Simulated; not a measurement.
# HfBiO4: from a guess to a relaxed structure

Where does this trial cell of HfBiO4 go when cell and atoms are let free?

Program: an electronic-structure code. Level of theory: DFT PBE, scalar-relativistic, plane waves, PAW. These are calculated values, not measurements.

### Step 1. The system as given

Symmetry: F-43m, No. 216, cubic system. Conventional cell: a = 6.864 Å, b = 6.864 Å, c = 6.864 Å, α = 90.00°, β = 90.00°, γ = 90.00°. Hf (site symmetry -43m) has 12 O at 2.85 Å and 4 Bi at 2.97 Å in its first shell of neighbours. Bi (site symmetry -43m) is surrounded by 12 O at 2.85 Å and 4 Hf at 2.97 Å. O (site symmetry 3m) is surrounded by 6 O at 2.42 to 2.43 Å and 3 Bi at 2.85 Å and 3 Hf at 2.85 Å.

As a file:

```cif
data_structure
_symmetry_space_group_name_H-M 'P 1'
_symmetry_Int_Tables_number 1
_cell_length_a 4.8534
_cell_length_b 4.8534
_cell_length_c 4.8534
_cell_angle_alpha 60.000
_cell_angle_beta 60.000
_cell_angle_gamma 60.000
_cell_volume 80.84
loop_
_atom_site_label
_atom_site_type_symbol
_atom_site_fract_x
_atom_site_fract_y
_atom_site_fract_z
_atom_site_occupancy
Hf1 Hf 0.25000 0.25000 0.25000 1
Bi1 Bi 0.00000 0.00000 0.00000 1
O1 O 0.62513 0.12462 0.62513 1
O2 O 0.62513 0.62513 0.12462 1
O3 O 0.62513 0.62513 0.62513 1
O4 O 0.12462 0.62513 0.62513 1
```

Recipe of the guess: species swapped into a database cell of CeYCo4 (F-43m, No. 216), with Hf on the Ce sites, Bi on the Y sites and O on the Co sites. Lengths come from tabulated atomic sizes and are only a guess.

### Step 2. The guess as it stands, on a coarse mesh

File input.yaml:

```yaml
crystal:
  lattice:
    - [0.0, 3.43189039, 3.43189039]
    - [3.43189039, 0.0, 3.43189039]
    - [3.43189039, 3.43189039, 0.0]
  atoms:
    - { symbol: Hf, position: [0.25, 0.25, 0.25] }
    - { symbol: Bi, position: [0.0, 0.0, 0.0] }
    - { symbol: O, position: [0.62512533, 0.124624, 0.62512533] }
    - { symbol: O, position: [0.62512533, 0.62512533, 0.124624] }
    - { symbol: O, position: [0.62512533, 0.62512533, 0.62512533] }
    - { symbol: O, position: [0.124624, 0.62512533, 0.62512533] }
basis:
  ecutwfc: 420
kpoints:
  mp_grid: { grid: [4, 4, 4] }
hamiltonian:
  xc: pbe
scf:
  occupations: { method: gaussian, width: 0.1 }
  lower_state_search: "off"
output:
  forces: true
  stress: true
  eigenvalues: true
```

The run is started by

```
dft run input.yaml --threads 1 --pin off --max-ram 2560MiB --backend cpu --events-out ev --progress --plain --runs-dir out
```

Log, shortened:

```text
[...]
SCF converged after 8 iterations
Free energy (F): -30374.728284 eV
[...]
E sigma→0 (E₀):  -30374.702126 eV
Entropy (-TS):   -0.052316 eV (-8.719 meV/atom)
Fermi energy:    12.262692 eV
[...]
--- Forces (eV/Å), atoms counted from 1 ---
  atom   1  Hf    -0.00000000     0.00000000     0.00000000
  atom   2  Bi     0.00000000    -0.00000000    -0.00000000
  atom   3  O      0.27888065    -0.27888065     0.27888065
  atom   4  O      0.27888065     0.27888065    -0.27888065
  atom   5  O     -0.27888065    -0.27888065    -0.27888065
  atom   6  O     -0.27888065     0.27888065     0.27888065
[...]
--- Stress (GPa, compression-positive) ---
      -10.508784      -0.000000       0.000000
       -0.000000     -10.508784      -0.000000
        0.000000      -0.000000     -10.508784
  P = ⅓ Tr σ = -10.5088 GPa (-105.088 kbar)
--- Band table (eV; the first three rows and the last of 8) ---
[...]
```

Wall time 5.2 s (1 thread of Intel Xeon at 2.50GHz (Skylake/Cascade Lake), shared host); peak memory 0.36 GiB.

From the probe: pressure -10.5 GPa, largest force 0.48 eV/Å, gap on this mesh none (metal). A cheap, loose relaxation comes first.

(Part 1 of 3 ends here.)
